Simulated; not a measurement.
# CdH2O2: one candidate structure

Aim: relax CdH2O2 from this start, structure listed in a database for this formula (P1, No. 1), and see where it ends.

Computed with an electronic-structure code (DFT PBE, scalar-relativistic, plane waves, PAW, unless a step's input says otherwise).

### Step 1. The system as given

It takes space group P1 (No. 1, triclinic). The conventional cell has a = 3.434 Å, b = 5.702 Å, c = 6.053 Å, α = 117.45°, β = 105.77°, γ = 91.21°. Cd (site symmetry 1) has 6 O at 2.25 to 2.44 Å in its first shell of neighbours. Around H (site symmetry 1) lie 1 O at 0.97 Å. H (site symmetry 1) is surrounded by 1 O at 0.99 Å. Around H (site symmetry 1) lie 1 O at 0.98 Å. O (site symmetry 1) has 1 H at 0.97 Å in its first shell of neighbours. Only part of the 10 independent sites is listed.

Coordinates:

```xyz
10
Lattice="3.4338 0.0000 0.0000 -0.1207 5.7012 0.0000 -1.6446 -2.8261 5.0938" Properties=species:S:1:pos:R:3 pbc="T T T"
Cd    0.0533   -0.0155    1.6019
Cd    1.7155    2.8283    3.5600
H     1.7017    4.0768    0.0656
H     1.1906    1.8209    0.0089
H     1.7875    0.0779    3.7170
H     0.0130    2.9224    1.4393
O     1.6946    5.0447    0.0409
O     0.2214    1.7629    0.0201
O     1.7625    0.6434    2.9099
O    -0.0098    3.4884    2.2449
```

### Step 2. A first look at the start

The input, input.yaml:

```yaml
crystal:
  lattice:
    - [3.4337549855, 0.0, 0.0]
    - [-0.1206879137, 5.7011512216, 0.0]
    - [-1.6445517513, -2.8261049635, 5.0937768933]
  atoms:
    - { symbol: Cd, position: [0.1715318, 0.15317279, 0.31448616] }
    - { symbol: Cd, position: [0.86394922, 0.84254108, 0.69889994] }
    - { symbol: H, position: [0.52710469, 0.72146226, 0.01288351] }
    - { symbol: H, position: [0.35882396, 0.32026176, 0.00175026] }
    - { symbol: H, position: [0.88324759, 0.37538458, 0.72971879] }
    - { symbol: H, position: [0.16204356, 0.65266803, 0.28255553] }
    - { symbol: O, position: [0.5285863, 0.88884114, 0.00802117] }
    - { symbol: O, position: [0.07731351, 0.31117879, 0.00394816] }
    - { symbol: O, position: [0.80081432, 0.39603256, 0.57127453] }
    - { symbol: O, position: [0.23739505, 0.83033701, 0.44070695] }
basis:
  ecutwfc: 420
kpoints:
  mp_grid: { grid: [6, 4, 4] }
hamiltonian:
  xc: pbe
scf:
  occupations: { method: gaussian, width: 0.1 }
  lower_state_search: "off"
output:
  forces: true
  stress: true
  eigenvalues: true
```

Started as:

```
$ dft run input.yaml --threads 1 --pin off --max-ram 2560MiB --backend cpu --events-out ev --progress --plain --runs-dir out
```

Standard output, shortened:

```text
[...]
SCF converged after 8 iterations
Free energy (F): -18842.641204 eV
[...]
E sigma→0 (E₀):  -18842.641204 eV
Fermi energy:    6.902514 eV
[...]
--- Forces (eV/Å), atoms counted from 1 ---
  atom   1  Cd    -0.00836155    -0.01964507     0.04914914
  atom   2  Cd    -0.00759709     0.00452737    -0.05539153
  atom   3  H     -0.00608769    -0.20266991    -0.00801252
  atom   4  H      0.18327651     0.00805412     0.00865352
  atom   5  H      0.01292514    -0.18545088     0.24086537
  atom   6  H      0.00964615    -0.17963923    -0.23238655
  atom   7  O      0.00684134     0.14831445    -0.01076160
  atom   8  O     -0.18836490     0.10640573     0.00895989
[...]
--- Stress (GPa, compression-positive) ---
        3.528835      -0.048951      -0.009867
       -0.048951       3.729612      -0.031003
       -0.009867      -0.031003       3.695740
  P = ⅓ Tr σ = 3.6514 GPa (36.514 kbar)
--- Band table (eV; the first three rows and the last of 52) ---
[...]
```

Wall time 21 s (1 thread of Arm Neoverse V1, shared host); peak memory 0.41 GiB.

From the probe: pressure 3.7 GPa, largest force 0.30 eV/Å, gap on this mesh 1.77 eV. The gap decides the next run's mesh: 8×6×6 points and a smearing of 0.02 eV.

### Step 3. Full relaxation

Edit input.yaml of step 2 so:

```diff
@@ -19,3 +19,3 @@
 kpoints:
-  mp_grid: { grid: [6, 4, 4] }
+  mp_grid: { grid: [8, 6, 6] }
 hamiltonian:
@@ -23,4 +23,3 @@
 scf:
-  occupations: { method: gaussian, width: 0.1 }
-  lower_state_search: "off"
+  occupations: { method: gaussian, width: 0.02 }
 output:
@@ -29 +28,6 @@
   eigenvalues: true
+relax:
+  adjacent_minimum: "off"
+  f_tol: 0.01
+  max_steps: 80
+  cell: { stress_tol: 0.05 }
```

Started as:

```
$ dft run input.yaml --threads 1 --pin off --max-ram 2560MiB --backend cpu --events-out ev --progress --plain --runs-dir out
```

Standard output:

```text
Warning: RAYON_NUM_THREADS=1 ignored (pool sized by the plan → 1); use --threads N
Engine: dft, aarch64-unknown-linux-gnu
Pseudopotentials: kind: paw
Pseudopotential: Cd, paw, valence charge 20, recommended cutoff 420 eV (normal), Cd.paw
Pseudopotential: H, paw, valence charge 1, recommended cutoff 420 eV (normal), H.paw
Pseudopotential: O, paw, valence charge 6, recommended cutoff 420 eV (normal), O.paw
Functional definition: PBE
  parameter kappa = 0.804
  parameter beta = 0.06672455060314922
  exchange = pbe_x(kappa = kappa, mu = beta*pi^2/3)
  correlation = pbe_c(beta = beta)
Crystal: 10 atoms, lattice volume = 99.718 Å³
Basis set: ecut = 420 eV, 1939 PW (Γ), exchange–correlation on 48×80×90 points (8 copies of the dense FFT grid, shifted against one another)
Bands: 44, of which v1, the nominal top of the filled ones, is band 34 counted from 1 (33 counted from 0)
Symmetry: 1 space group operations
Space group: P1 (ITA 1), of the structure as read, at distance tolerance 4.6e-5 Å
k-points: 148 of 288 (time reversal used)
Non-local potential: Cd, projectors of the file, l = 0: 3, l = 1: 2, l = 2: 2, l = 3: 1
Non-local potential: H, projectors of the file, l = 0: 2, l = 1: 1
Non-local potential: O, projectors of the file, l = 0: 2, l = 1: 2, l = 2: 1
PAW form: soft (Blöchl's): semilocal exchange-correlation on the pseudo side does not see the compensation charge
PAW one-centre angular grid: Cd, 590 points (default); XC on 64 Gauss nodes
PAW one-centre angular grid: H, 110 points (default); XC on 64 Gauss nodes
PAW one-centre angular grid: O, 110 points (default); XC on 64 Gauss nodes
Initial density: superposition of atomic densities (neutral atoms: chi_scale 0, normalization atom), corrected by the library's trained network
Initial wavefunctions: pseudopotential atomic-orbital guess
Functional: x = pbe(κ = 0.804, μ = 0.2195149727645171), c = pbe(β = 0.06672455060314922)
SCF iter   1: F=—  HF=-18842.644260 eV  |F-HF|=—  |Δ(HF+E_count)|=         —  Δρ=2.67e-3  dr2=7.76e-3  ethr=1.77e-3  ⟨swp⟩=6.0  Hψ=24821  notcnv=0  defer=10
preconditioner: auto → Resta (q_TF=auto, 2.560 Å⁻¹)  ε∞=4.1  [insulator: Δε(μ)=1.783 eV  Ē_g=15.125 eV  σ=0.020 eV  W_gap=1.00  n_scr=34 (ndim 8)  ℏωp=26.8 eV  f_vac=0.103  D(μ)=0.00/eV (n_scr^D=0)  ε∞_Penn≈4.1]
SCF iter   2: F=—  HF=-18842.642204 eV  |F-HF|=—  |Δ(HF+E_count)|=   2.06e-3  Δρ=1.33e-3  dr2=1.04e-3  ethr=1.14e-5  ⟨swp⟩=2.0  Hψ=12307  notcnv=0  defer=712
SCF iter   3: F=—  HF=-18842.641525 eV  |F-HF|=—  |Δ(HF+E_count)|=   6.79e-4  Δρ=5.81e-4  dr2=3.80e-4  ethr=1.53e-6  ⟨swp⟩=2.0  Hψ=7707  notcnv=0  defer=712
SCF iter   4: F=—  HF=-18842.641373 eV  |F-HF|=—  |Δ(HF+E_count)|=   1.52e-4  Δρ=1.98e-4  dr2=4.87e-5  ethr=5.59e-7  ⟨swp⟩=2.2  Hψ=9224  notcnv=0  defer=712
SCF iter   5: F=—  HF=-18842.641380 eV  |F-HF|=—  |Δ(HF+E_count)|=   7.30e-6  Δρ=9.86e-5  dr2=9.21e-6  ethr=7.16e-8  ⟨swp⟩=2.0  Hψ=9648  notcnv=0  defer=712
SCF iter   6: F=—  HF=-18842.641380 eV  |F-HF|=—  |Δ(HF+E_count)|=   2.67e-8  Δρ=3.07e-5  dr2=8.67e-7  ethr=1.35e-8  ⟨swp⟩=2.0  Hψ=9455  notcnv=0  defer=712
SCF iter   7: F=—  HF=-18842.641380 eV  |F-HF|=—  |Δ(HF+E_count)|=   2.64e-7  Δρ=1.00e-5  dr2=1.09e-7  ethr=1.28e-9  ⟨swp⟩=2.2  Hψ=9466  notcnv=0  defer=712
SCF iter   8: F=-18842.641380 eV  HF=-18842.641380 eV  |F-HF|=7.12e-9  |Δ(HF+E_count)|=   5.65e-8  Δρ=3.72e-6  dr2=1.39e-8  ethr=1.47e-10  ⟨swp⟩=8.7  Hψ=28494  notcnv=0
SCF 1 converged in 8 iterations: F = -18842.641380 eV  dr2 = 1.39e-8
relax step   1: F+E_penalty+E_count = -18842.64138041 eV  Δ(F+E_penalty+E_count) = +0.000e0 eV  max|allowed force component| = 2.412e-1 eV/Å  Δτ_max = 0.0000 Å  P = +3.651 GPa  Ω = 99.718 Å³  (8 SCF iters, dr2 threshold 1.00e-7 eV, accepted)
Crystal: 10 atoms, lattice volume = 104.465 Å³
Basis set: ecut = 420 eV, 2041 PW (Γ), exchange–correlation on 48×80×90 points (8 copies of the dense FFT grid, shifted against one another)
Initial density: handed on by an earlier stage of this run
Initial wavefunctions: those handed on with the density
iter 1 solved again at ethr=6.70e-5 eV; its pass at ethr=3.10e-3 eV (dr2=4.55e-2 eV) is discarded
SCF iter   1: F=—  HF=-18842.670041 eV  |F-HF|=—  |Δ(HF+E_count)|=         —  Δρ=8.03e-3  dr2=4.43e-2  ethr=6.70e-5  ⟨swp⟩=2.8  Hψ=29273  notcnv=0
preconditioner: auto → Resta (q_TF=auto, 2.540 Å⁻¹)  ε∞=4.1  [insulator: Δε(μ)=1.673 eV  Ē_g=14.821 eV  σ=0.020 eV  W_gap=1.00  n_scr=34 (ndim 8)  ℏωp=26.2 eV  f_vac=0.138  D(μ)=0.00/eV (n_scr^D=0)  ε∞_Penn≈4.1]
SCF iter   2: F=—  HF=-18842.661418 eV  |F-HF|=—  |Δ(HF+E_count)|=   8.62e-3  Δρ=4.16e-3  dr2=1.11e-2  ethr=6.51e-5  ⟨swp⟩=2.3  Hψ=10277  notcnv=0
SCF iter   3: F=—  HF=-18842.660657 eV  |F-HF|=—  |Δ(HF+E_count)|=   7.61e-4  Δρ=1.62e-3  dr2=3.06e-3  ethr=1.63e-5  ⟨swp⟩=2.1  Hψ=10438  notcnv=0
SCF iter   4: F=—  HF=-18842.660465 eV  |F-HF|=—  |Δ(HF+E_count)|=   1.91e-4  Δρ=5.75e-4  dr2=4.73e-4  ethr=4.49e-6  ⟨swp⟩=2.1  Hψ=10615  notcnv=0
SCF iter   5: F=—  HF=-18842.660543 eV  |F-HF|=—  |Δ(HF+E_count)|=   7.79e-5  Δρ=2.28e-4  dr2=6.32e-5  ethr=6.96e-7  ⟨swp⟩=2.0  Hψ=10596  notcnv=0  defer=3
SCF iter   6: F=—  HF=-18842.660581 eV  |F-HF|=—  |Δ(HF+E_count)|=   3.74e-5  Δρ=9.30e-5  dr2=9.27e-6  ethr=9.29e-8  ⟨swp⟩=2.0  Hψ=9569  notcnv=0  defer=4
SCF iter   7: F=—  HF=-18842.660586 eV  |F-HF|=—  |Δ(HF+E_count)|=   5.02e-6  Δρ=6.52e-5  dr2=3.41e-6  ethr=1.36e-8  ⟨swp⟩=2.2  Hψ=10212  notcnv=0  defer=4
SCF iter   8: F=-18842.660586 eV  HF=-18842.660585 eV  |F-HF|=1.63e-7  |Δ(HF+E_count)|=   8.42e-8  Δρ=1.25e-5  dr2=1.51e-7  ethr=1.47e-9  ⟨swp⟩=4.8  Hψ=28404  notcnv=0
SCF 2 converged in 8 iterations: F = -18842.660586 eV  dr2 = 1.51e-7
relax step   2: F+E_penalty+E_count = -18842.66058560 eV  Δ(F+E_penalty+E_count) = -1.921e-2 eV  max|allowed force component| = 1.003e-1 eV/Å  Δτ_max = 0.0432 Å  P = -0.351 GPa  Ω = 104.465 Å³  energy of the carried Pulay correction = -1.898e-2 eV  (8 SCF iters, dr2 threshold 1.00e-6 eV, accepted)
Crystal: 10 atoms, lattice volume = 103.786 Å³
Basis set: ecut = 420 eV, 2033 PW (Γ), exchange–correlation on 48×80×90 points (8 copies of the dense FFT grid, shifted against one another)
iter 1 solved again at ethr=8.17e-6 eV; its pass at ethr=3.10e-3 eV (dr2=5.56e-3 eV) is discarded
SCF iter   1: F=—  HF=-18842.666912 eV  |F-HF|=—  |Δ(HF+E_count)|=         —  Δρ=3.93e-3  dr2=5.52e-3  ethr=8.17e-6  ⟨swp⟩=3.0  Hψ=27941  notcnv=0
preconditioner: auto → Resta (q_TF=auto, 2.543 Å⁻¹)  ε∞=4.1  [insulator: Δε(μ)=1.708 eV  Ē_g=14.900 eV  σ=0.020 eV  W_gap=1.00  n_scr=34 (ndim 8)  ℏωp=26.3 eV  f_vac=0.115  D(μ)=0.00/eV (n_scr^D=0)  ε∞_Penn≈4.1]
SCF iter   2: F=—  HF=-18842.666099 eV  |F-HF|=—  |Δ(HF+E_count)|=   8.13e-4  Δρ=1.99e-3  dr2=1.27e-3  ethr=8.12e-6  ⟨swp⟩=2.8  Hψ=10032  notcnv=0
SCF iter   3: F=—  HF=-18842.666082 eV  |F-HF|=—  |Δ(HF+E_count)|=   1.67e-5  Δρ=5.18e-4  dr2=2.28e-4  ethr=1.87e-6  ⟨swp⟩=2.0  Hψ=9688  notcnv=0
SCF iter   4: F=—  HF=-18842.666069 eV  |F-HF|=—  |Δ(HF+E_count)|=   1.38e-5  Δρ=1.61e-4  dr2=3.09e-5  ethr=3.35e-7  ⟨swp⟩=2.0  Hψ=9911  notcnv=0
SCF iter   5: F=—  HF=-18842.666074 eV  |F-HF|=—  |Δ(HF+E_count)|=   4.88e-6  Δρ=6.28e-5  dr2=5.95e-6  ethr=4.55e-8  ⟨swp⟩=2.2  Hψ=9669  notcnv=0
SCF iter   6: F=—  HF=-18842.666075 eV  |F-HF|=—  |Δ(HF+E_count)|=   1.25e-6  Δρ=3.48e-5  dr2=1.22e-6  ethr=8.75e-9  ⟨swp⟩=2.0  Hψ=10253  notcnv=0
SCF iter   7: F=-18842.666075 eV  HF=-18842.666075 eV  |F-HF|=4.20e-8  |Δ(HF+E_count)|=   3.06e-7  Δρ=1.30e-5  dr2=1.36e-7  ethr=9.25e-10  ⟨swp⟩=6.4  Hψ=25608  notcnv=0
SCF 3 converged in 7 iterations: F = -18842.666075 eV  dr2 = 1.36e-7
relax step   3: F+E_penalty+E_count = -18842.66607507 eV  Δ(F+E_penalty+E_count) = -5.489e-3 eV  max|allowed force component| = 5.629e-2 eV/Å  Δτ_max = 0.0249 Å  P = -0.044 GPa  Ω = 103.786 Å³  energy of the carried Pulay correction = -1.632e-2 eV  (7 SCF iters, dr2 threshold 6.29e-7 eV, accepted)
[... 10 lines left out ...]
relax step   4: F+E_penalty+E_count = -18842.66687381 eV  Δ(F+E_penalty+E_count) = -7.987e-4 eV  max|allowed force component| = 1.154e-2 eV/Å  Δτ_max = 0.0078 Å  P = +0.045 GPa  Ω = 103.697 Å³  energy of the carried Pulay correction = -1.597e-2 eV  (5 SCF iters, dr2 threshold 1.98e-7 eV, accepted)
[... 11 lines left out ...]
relax step   5: F+E_penalty+E_count = -18842.66654214 eV  Δ(F+E_penalty+E_count) = +3.317e-4 eV  max|allowed force component| = 5.381e-3 eV/Å  Δτ_max = 0.0077 Å  P = +0.004 GPa  Ω = 103.824 Å³  energy of the carried Pulay correction = -1.647e-2 eV  (7 SCF iters, dr2 threshold 1.33e-8 eV, accepted)
[... 11 lines left out ...]
relax step   6: F+E_penalty+E_count = -18842.68642263 eV  Δ(F+E_penalty+E_count) = -1.988e-2 eV  max|allowed force component| = 7.355e-3 eV/Å  Δτ_max = 0.0000 Å  P = +0.267 GPa  Ω = 103.824 Å³  stress off target by 3.05e-1 GPa  SCF on the basis re-selected at this cell (its energy is not comparable with the rows above)  (7 SCF iters)
[... 12 lines left out ...]
relax step   7: F+E_penalty+E_count = -18842.68493552 eV  Δ(F+E_penalty+E_count) = +1.487e-3 eV  max|allowed force component| = 1.294e-2 eV/Å  Δτ_max = 0.0091 Å  P = +0.044 GPa  Ω = 104.313 Å³  energy of the carried Pulay correction = -1.933e-3 eV  (6 SCF iters, dr2 threshold 2.33e-7 eV, accepted)
[... 11 lines left out ...]
relax step   8: F+E_penalty+E_count = -18842.68483642 eV  Δ(F+E_penalty+E_count) = +9.910e-5 eV  max|allowed force component| = 2.663e-3 eV/Å  Δτ_max = 0.0035 Å  P = -0.001 GPa  Ω = 104.349 Å³  energy of the carried Pulay correction = -2.083e-3 eV  (7 SCF iters, dr2 threshold 1.05e-8 eV, accepted)
iter 1 solved again at ethr=1.61e-7 eV; its pass at ethr=3.10e-3 eV (dr2=1.09e-4 eV) is discarded
SCF iter   1: F=—  HF=-18842.686800 eV  |F-HF|=—  |Δ(HF+E_count)|=         —  Δρ=6.08e-5  dr2=3.28e-7  ethr=1.61e-7  ⟨swp⟩=3.8  Hψ=42625  notcnv=0
preconditioner: auto → Resta (q_TF=auto, 2.540 Å⁻¹)  ε∞=4.1  [insulator: Δε(μ)=1.711 eV  Ē_g=14.868 eV  σ=0.020 eV  W_gap=1.00  n_scr=34 (ndim 8)  ℏωp=26.2 eV  f_vac=0.121  D(μ)=0.00/eV (n_scr^D=0)  ε∞_Penn≈4.1]
SCF iter   2: F=—  HF=-18842.686836 eV  |F-HF|=—  |Δ(HF+E_count)|=   3.63e-5  Δρ=2.99e-5  dr2=8.83e-8  ethr=4.82e-10  ⟨swp⟩=2.3  Hψ=10489  notcnv=0
SCF iter   3: F=—  HF=-18842.686848 eV  |F-HF|=—  |Δ(HF+E_count)|=   1.17e-5  Δρ=1.11e-5  dr2=1.01e-8  ethr=1.30e-10  ⟨swp⟩=2.0  Hψ=8557  notcnv=0
SCF iter   4: F=—  HF=-18842.686850 eV  |F-HF|=—  |Δ(HF+E_count)|=   1.63e-6  Δρ=6.45e-7  dr2=2.71e-10  ethr=1.49e-11  ⟨swp⟩=2.0  Hψ=10360  notcnv=0
SCF iter   5: F=-18842.686850 eV  HF=-18842.686850 eV  |F-HF|=3.89e-10  |Δ(HF+E_count)|=  1.09e-10  Δρ=2.75e-7  dr2=4.89e-11  ethr=1.00e-12  ⟨swp⟩=5.0  Hψ=21464  notcnv=0
SCF 9 converged in 5 iterations: F = -18842.686850 eV  dr2 = 4.89e-11
relax step   9: F+E_penalty+E_count = -18842.68684981 eV  Δ(F+E_penalty+E_count) = -2.013e-3 eV  max|allowed force component| = 2.671e-3 eV/Å  Δτ_max = 0.0000 Å  P = +0.012 GPa  Ω = 104.349 Å³  stress off target by 2.04e-2 GPa  SCF on the basis re-selected at this cell (its energy is not comparable with the rows above)  (5 SCF iters)
basis re-selected at this cell: Δ(F+E_penalty+E_count) = -2.013e-3 eV, ΔP = +0.013 GPa vs the last step (what re-selecting the basis moved, of the pressure what is left beyond the Pulay correction that the steps carried, after the strain that the cell walked since its last selection, with what the two solves' SCF thresholds leave and, on support functions, any second-order correction that the steps lacked; it is no measure of the basis error at this ecutwfc). This SCF's stress stands 2.04e-2 GPa from its target on what of the cell is left free (relax.cell.stress_tol is 5.00e-2 GPa) and its largest allowed force component is 2.67e-3 eV/Å (relax.f_tol is 1.00e-2 eV/Å): within both
SCF converged after 5 iterations
Free energy (F): -18842.686850 eV
Harris-Foulkes:  -18842.686850 eV  (|F-HF|=3.89e-10)
Internal energy: -18842.686850 eV  (E = F + TS)
E sigma→0 (E₀):  -18842.686850 eV
Fermi energy:    6.242908 eV
--- Per-component energies (eV) ---
  E_band       = -1081.625130
  E_kinetic    = 1764.111427
  E_local      = -9361.370980  (includes V_loc(G=0)·N_el)
  E_nonlocal   = 271.272854
  E_hartree    = 4170.252488
  E_xc         = -681.427310
  E_vxc        = -861.983950  (∫ρ·V_xc dr)
  E_paw        = -8806.391797  (= ΣΔE_a)
  E_vpaw       = -1234.164630  (= ΣTr[D̂ρ^β])
  E_aug_tail   = 0.004943  (compensation charges beyond the density's cutoff)
  E_ewald      = -6199.138475
  E_smearing   = -0.000000  (= −TS)
  E_closure    = -0.000000  (closes the sum)
  Σ components = -18842.686850   (vs F -18842.686850, Δ=0.00e0)
--- Forces (eV/Å), atoms counted from 1 ---
  atom   1  Cd     0.00015662    -0.00263505     0.00120877
  atom   2  Cd     0.00023744    -0.00267163    -0.00113699
  atom   3  H      0.00092139     0.00053700    -0.00006917
  atom   4  H     -0.00061920     0.00130464     0.00005307
  atom   5  H      0.00132169     0.00190294     0.00182363
  atom   6  H      0.00128667     0.00188703    -0.00176046
  atom   7  O     -0.00035611     0.00015269     0.00000714
  atom   8  O     -0.00156174    -0.00062953    -0.00002977
  atom   9  O     -0.00066547     0.00008106    -0.00185007
  atom  10  O     -0.00072156     0.00006914     0.00175315
  max |Σ_I F_I| component: 1.70e-6 eV/Å
--- Stress (GPa, compression-positive) ---
        0.016299      -0.005828      -0.002782
       -0.005828       0.012175      -0.003583
       -0.002782      -0.003583       0.006542
  P = ⅓ Tr σ = 0.0117 GPa (0.117 kbar)
--- Band table (eV; the first three rows and the last of 148) ---
  k-point 0: bands = ["-94.2942", "-94.2937", "-55.4101", "-55.4041", "-55.3989", "-55.3969", "-55.3695", "-55.3688", "-12.7994", "-12.2347", "-12.1934", "-11.9186", "-1.2715", "-1.2592", "-0.9114", "-0.7433", "-0.6050", "-0.5589", "-0.5369", "-0.3365", "-0.2033", "-0.1669", "0.1669", "0.7537", "1.0662", "1.5841", "1.9814", "4.1692", "4.2123", "4.3519", "4.4995", "4.8595", "5.0061", "5.3072", "7.0985", "11.4381", "11.6792", "12.3583", "14.6217", "14.6866", "14.9492", "16.1737", "17.1265", "18.0369"]
  k-point 1: bands = ["-94.2942", "-94.2937", "-55.4101", "-55.4040", "-55.3990", "-55.3969", "-55.3696", "-55.3688", "-12.7620", "-12.2557", "-12.2130", "-11.9226", "-1.3256", "-1.1825", "-0.9070", "-0.7463", "-0.6778", "-0.5509", "-0.4610", "-0.3154", "-0.2018", "-0.1798", "0.2130", "0.8013", "1.0253", "1.6307", "2.0422", "3.8682", "3.9820", "4.2407", "4.5523", "4.7188", "5.2126", "5.3204", "7.5516", "11.4357", "11.5976", "12.1578", "14.5733", "14.9887", "15.4419", "16.0785", "16.9701", "18.1071"]
  k-point 2: bands = ["-94.2942", "-94.2938", "-55.4100", "-55.4039", "-55.3993", "-55.3967", "-55.3697", "-55.3687", "-12.6639", "-12.2958", "-12.2860", "-11.9220", "-1.3570", "-1.1066", "-0.9005", "-0.7942", "-0.6503", "-0.5702", "-0.4137", "-0.2682", "-0.2367", "-0.1932", "0.3954", "0.8700", "0.9019", "1.7692", "2.2264", "3.2408", "3.7717", "3.9336", "4.3276", "4.9224", "5.3394", "5.3665", "8.5216", "10.6941", "11.6127", "12.3236", "14.7393", "15.4634", "15.8784", "16.2148", "16.7430", "18.2316"]
  k-point 147: bands = ["-94.2941", "-94.2936", "-55.4098", "-55.4038", "-55.3989", "-55.3965", "-55.3737", "-55.3727", "-12.3891", "-12.3482", "-12.2076", "-11.8510", "-1.3278", "-1.0320", "-0.9325", "-0.7953", "-0.7262", "-0.5581", "-0.4333", "-0.2596", "-0.2049", "-0.0275", "0.4724", "1.0475", "1.0657", "1.4292", "1.9867", "2.2450", "3.0647", "3.9059", "4.3785", "4.5596", "5.0648", "5.2179", "11.4541", "11.6495", "11.9986", "12.7174", "13.2986", "14.9002", "15.2353", "15.8977", "16.4058", "17.1916"]
--- Relaxed structure (7 steps of the walk, 7 accepted, 2 SCFs on fresh bases) ---
  F+E_penalty+E_count = -18842.68684981 eV   max|allowed force component| = 2.671e-3 eV/Å   (the final SCF, on the basis selected at the relaxed cell)
  cell:  # Å, volume = 104.3488 Å³
    - [3.494663789700524, 0.0009616671270920847, -0.0038282884805441357]
    - [-0.12123202555318086, 5.789382465424939, -0.013212401623034718]
    - [-1.680193752776099, -2.8822442428242248, 5.166078138620426]
  atoms:
    - { symbol: Cd, position: [0.17311405008367442, 0.15044368798790395, 0.3139348488628115] }
    - { symbol: Cd, position: [0.8656028939436695, 0.8428836759093298, 0.6989253707713277] }
    - { symbol: H, position: [0.5267537282530178, 0.720666154565118, 0.0065233578513231565] }
    - { symbol: H, position: [0.35180847441015667, 0.32039083344542824, 0.0063346754330859435] }
    - { symbol: H, position: [0.881330663610469, 0.3739167908873856, 0.7237620095604985] }
    - { symbol: H, position: [0.1640876920380879, 0.6566194841495618, 0.2890915344144127] }
    - { symbol: O, position: [0.5324701880915668, 0.8887141575469241, 0.006442132379250631] }
    - { symbol: O, position: [0.07299808197887081, 0.30964847830521913, 0.0063954450428659534] }
    - { symbol: O, position: [0.8015157009300218, 0.39453058681214437, 0.5668808807538916] }
    - { symbol: O, position: [0.24112852666046536, 0.8340661503909859, 0.44595474493053233] }
```

Wall time 11 min (1 thread of Arm Neoverse V1, shared host); peak memory 0.71 GiB.

Step by step:

```csv
step,energy from step 1 (eV/cell),largest force component (eV/Å),pressure (GPa),volume (Å³)
1,0.0000,0.2412,3.65,99.72
2,-0.0192,0.1003,-0.35,104.47
3,-0.0247,0.0563,-0.04,103.79
4,-0.0255,0.0115,0.05,103.70
5,-0.0252,0.0054,0.00,103.82
6,-0.0450,0.0074,0.27,103.82
7,-0.0436,0.0129,0.04,104.31
8,-0.0435,0.0027,0.00,104.35
9,-0.0455,0.0027,0.01,104.35
```

Step 1 is the start. Steps 6, 9 each repeat the geometry before them on a plane-wave basis chosen anew, so the energy can jump there without any move.

|  | before | after | change |
| --- | --- | --- | --- |
| a (Å) | 3.434 | 3.495 | +1.8 % |
| b (Å) | 5.702 | 5.791 | +1.5 % |
| c (Å) | 6.053 | 6.150 | +1.6 % |
| α (°) | 117.45 | 117.70 | +0.2 % |
| β (°) | 105.77 | 105.92 | +0.1 % |
| γ (°) | 91.21 | 91.18 | 0.0 % |
| volume (Å³/atom) | 9.97 | 10.43 | +4.6 % |
| shortest distance (Å) | 0.968 | 0.973 | +0.5 % |
| space group (0.01 Å) | P1 | Cm | changed |

(Part 1 of 2 ends here.)
